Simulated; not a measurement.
**C2H6BN: trial inputs and their diagnosis**

3 inputs were typed for C2H6BN. Each is run as it stands; the log then has to tell whether the result can be used.

Computed with an electronic-structure code, Gaussian basis. Level: the settings change from run to run.

### Step 1. The relaxed structure

The structure was relaxed beforehand with PBE0-D4 in a triple-zeta def2 set.

SMILES `BC(C)=N`, 10 atoms, charge 0, spin multiplicity 1.

Atoms are counted from 1 here; the program's logs count them from 0.

Bond lengths: B1–C2 1.551 Å, B1–H5 1.195 Å, B1–H6 1.197 Å, C2–C3 1.490 Å, C2–N4 1.281 Å, C3–H7 1.095 Å, C3–H8 1.091 Å, C3–H9 1.094 Å, N4–H10 1.025 Å. Angles: C2–B1–H5 119.7°, C2–B1–H6 119.9°, H5–B1–H6 120.0°, B1–C2–C3 125.5°, B1–C2–N4 114.4°, C3–C2–N4 119.4°, C2–C3–H7 110.2°, C2–C3–H8 110.4°, C2–C3–H9 110.4°, H7–C3–H8 109.2°, H7–C3–H9 106.7°, H8–C3–H9 109.8°, C2–N4–H10 111.6°.

Coordinates:

```xyz
10
charge 0, multiplicity 1
B    -0.8589    1.0040   -0.5455
C     0.2237   -0.0531   -0.2045
C     0.1975   -0.9729    0.9677
N     1.2879    0.0318   -0.9127
H    -1.2837    1.0778   -1.6605
H    -1.1724    1.8219    0.2703
H    -0.6194   -1.6941    0.8650
H     1.1431   -1.5102    1.0516
H     0.0073   -0.4120    1.8876
H     1.1581    0.6558   -1.7159
```

### Step 2. Input 1

in.yaml reads:

```yaml
crystal:
  periodic: [false, false, false]
  atoms:
    - {symbol: B, position_ang: [-1.720155, 2.279899, -1.278728]}
    - {symbol: C, position_ang: [0.397572, 0.077605, -0.178240]}
    - {symbol: C, position_ang: [0.370147, -2.253427, 2.228060]}
    - {symbol: N, position_ang: [2.863854, 0.014729, -1.911613]}
    - {symbol: H, position_ang: [-2.852043, 2.482424, -3.288813]}
    - {symbol: H, position_ang: [-2.569110, 4.259833, 0.484703]}
    - {symbol: H, position_ang: [-1.221979, -3.560896, 1.923138]}
    - {symbol: H, position_ang: [2.324462, -3.383616, 2.393843]}
    - {symbol: H, position_ang: [-0.012989, -0.750126, 3.877745]}
    - {symbol: H, position_ang: [2.359006, 1.388700, -3.626069]}
basis:
  gaussian: {orbitals: def2-TZVPP}
hamiltonian: {xc: {name: B97}}
scf: {lower_state_search: light}
output: {forces: true}
```

The run is started by

```sh
> dft run in.yaml --threads 2 --pin off --events-out ev --progress --plain --max-ram 4352MiB
```

Standard output, cut to the lines that bear on the results:

```text
Functional definition: B97
  name "B97"
  cite "Becke, J. Chem. Phys. 107, 8554 (1997) doi:10.1063/1.475007"
[...]
      + integral(e_c_pw_opposite_spin*poly(b97_u_opposite, cos0, cos1, cos2))
1038 factors; their error is unknown
[...]
mean field -4294.67744405 eV, -157.8264850319 hartree, gradient 1.8e-5 eV, S^2 0.000000; 10 other end points of the search recorded, 0 dependent functions left out
[...]
reference -4294.67748954 eV, -157.8264867035 hartree; 15, 15 occupied and 193, 193 virtual orbitals, 1038 factors
Total energy: -4294.67748954 eV, -157.8264867035 hartree
Atom 0 at    -1.720155     2.279899    -1.278728 Å, force    -0.982166     0.469452    -0.769589 eV/Å
Atom 1 at     0.397572     0.077605    -0.178240 Å, force     0.655458     0.154015    -0.592075 eV/Å
Atom 2 at     0.370147    -2.253427     2.228060 Å, force    -0.609704    -0.769033     0.643786 eV/Å
Atom 3 at     2.863854     0.014729    -1.911613 Å, force    -1.704600     1.606042    -1.254047 eV/Å
Atom 4 at    -2.852043     2.482424    -3.288813 Å, force     1.104725    -0.250219     1.819397 eV/Å
Atom 5 at    -2.569110     4.259833     0.484703 Å, force     0.434801    -0.891829    -0.738067 eV/Å
Atom 6 at    -1.221979    -3.560896     1.923138 Å, force     2.246401     1.799776     0.546998 eV/Å
Atom 7 at     2.324462    -3.383616     2.393843 Å, force    -2.079999     1.161692    -0.116760 eV/Å
Atom 8 at    -0.012989    -0.750126     3.877745 Å, force     0.382198    -1.660102    -1.621530 eV/Å
Atom 9 at     2.359006     1.388700    -3.626069 Å, force     0.552885    -1.619795     2.081887 eV/Å
Dipole moment:    -0.212345    -0.049218     0.034689 e Å
```

Wall time 34 s (2 threads of Arm Neoverse V1, shared host); peak memory 0.47 GiB.

**Diagnosis.** The run converged, but a converged run isn't a right one. The geometry is stretched to more than twice its size. The shortest distance is 2.08 Å (C3–H7), against 1.03 Å in the relaxed molecule. Its coordinates are also moved off the relaxed structure. Its energy is no property of the relaxed molecule. Fix: use the relaxed coordinates.

### Step 3. Input 2

in.yaml reads:

```yaml
crystal:
  periodic: [true, true, true]
  atoms:
    - {symbol: B, position_ang: [-0.858939, 1.003994, -0.545533]}
    - {symbol: C, position_ang: [0.223684, -0.053144, -0.204541]}
    - {symbol: C, position_ang: [0.197505, -0.972905, 0.967731]}
    - {symbol: N, position_ang: [1.287917, 0.031787, -0.912746]}
    - {symbol: H, position_ang: [-1.283734, 1.077844, -1.660514]}
    - {symbol: H, position_ang: [-1.172445, 1.821915, 0.270283]}
    - {symbol: H, position_ang: [-0.619441, -1.694075, 0.865050]}
    - {symbol: H, position_ang: [1.143144, -1.510249, 1.051556]}
    - {symbol: H, position_ang: [0.007283, -0.412030, 1.887612]}
    - {symbol: H, position_ang: [1.158125, 0.655764, -1.715898]}
basis:
  gaussian: {orbitals: def2-mTZVP}
hamiltonian: {xc: {name: PBE}, dispersion: d3bjatm}
output: {forces: true}
```

Same command.

Standard output:

```text
Error: YAML parse error: error: line 2 column 3: crystal: missing field `lattice` (a structure is typed as `lattice` and `atoms`, a molecule's as `atoms` in Å alone, or read from a run's directory, `checkpoint`)
 --> <input>:2:3
  |
1 | crystal:
2 |   periodic: [true, true, true]
  |   ^ crystal: missing field `lattice` (a structure is typed as `lattice` and `atoms`, a molecule's as `atoms` in Å alone, or read from a run's directory, `checkpoint`)
3 |   atoms:
4 |     - {symbol: B, position_ang: [-0.858939, 1.003994, -0.545533]}
  |
```

Wall time 0.05 s (2 threads of Arm Neoverse V1, shared host).

What is wrong: The program refused the input. The molecule is marked periodic without a cell. To mend it, set periodic to false, or give a lattice.

### Step 4. Input 3

in.yaml reads:

```yaml
crystal:
  periodic: [false, false, false]
  atoms:
    - {symbol: B, position_ang: [-0.858939, 1.003994, -0.545533]}
    - {symbol: C, position_ang: [0.223684, -0.053144, -0.204541]}
    - {symbol: D, position_ang: [0.197505, -0.972905, 0.967731]}
    - {symbol: N, position_ang: [1.287917, 0.031787, -0.912746]}
    - {symbol: H, position_ang: [-1.283734, 1.077844, -1.660514]}
    - {symbol: H, position_ang: [-1.172445, 1.821915, 0.270283]}
    - {symbol: H, position_ang: [-0.619441, -1.694075, 0.865050]}
    - {symbol: H, position_ang: [1.143144, -1.510249, 1.051556]}
    - {symbol: H, position_ang: [0.007283, -0.412030, 1.887612]}
    - {symbol: H, position_ang: [1.158125, 0.655764, -1.715898]}
basis:
  gaussian: {orbitals: STO-3G}
magnetization: {spin_polarized: true, initial_magnetization: 0}
hamiltonian: {xc: {name: wB97}}
```

The command is unchanged.

Standard output:

```text
Error: YAML parse error: error: line 6 column 16: `D` is not an element symbol (H … Og, case-exact)
 --> <input>:6:16
  |
4 |     - {symbol: B, position_ang: [-0.858939, 1.003994, -0.545533]}
5 |     - {symbol: C, position_ang: [0.223684, -0.053144, -0.204541]}
6 |     - {symbol: D, position_ang: [0.197505, -0.972905, 0.967731]}
  |                ^ `D` is not an element symbol (H … Og, case-exact)
7 |     - {symbol: N, position_ang: [1.287917, 0.031787, -0.912746]}
8 |     - {symbol: H, position_ang: [-1.283734, 1.077844, -1.660514]}
  |
```

Run time: 0.05 s. Hardware: 2 threads of Arm Neoverse V1, shared host.

Diagnosis: Refused before any calculation. An element symbol is wrong. Cure: correct the symbol.

### Step 5. How the tries ended

| input | level | ended | cause | time |
| --- | --- | --- | --- | --- |
| 1 | B97/def2-TZVPP | converged | the geometry is stretched to more than twice its size | 34 s |
| 2 | PBE/def2-mTZVP | refused | the molecule is marked periodic without a cell | 0.05 s |
| 3 | wB97/STO-3G | refused | an element symbol is wrong | 0.05 s |

**Reading.** 1 converged, 2 refused. A refusal costs next to no computing time. The dangerous case is the input that converges on a wrong geometry, charge, spin, basis or grid: often only a look at the input shows it.
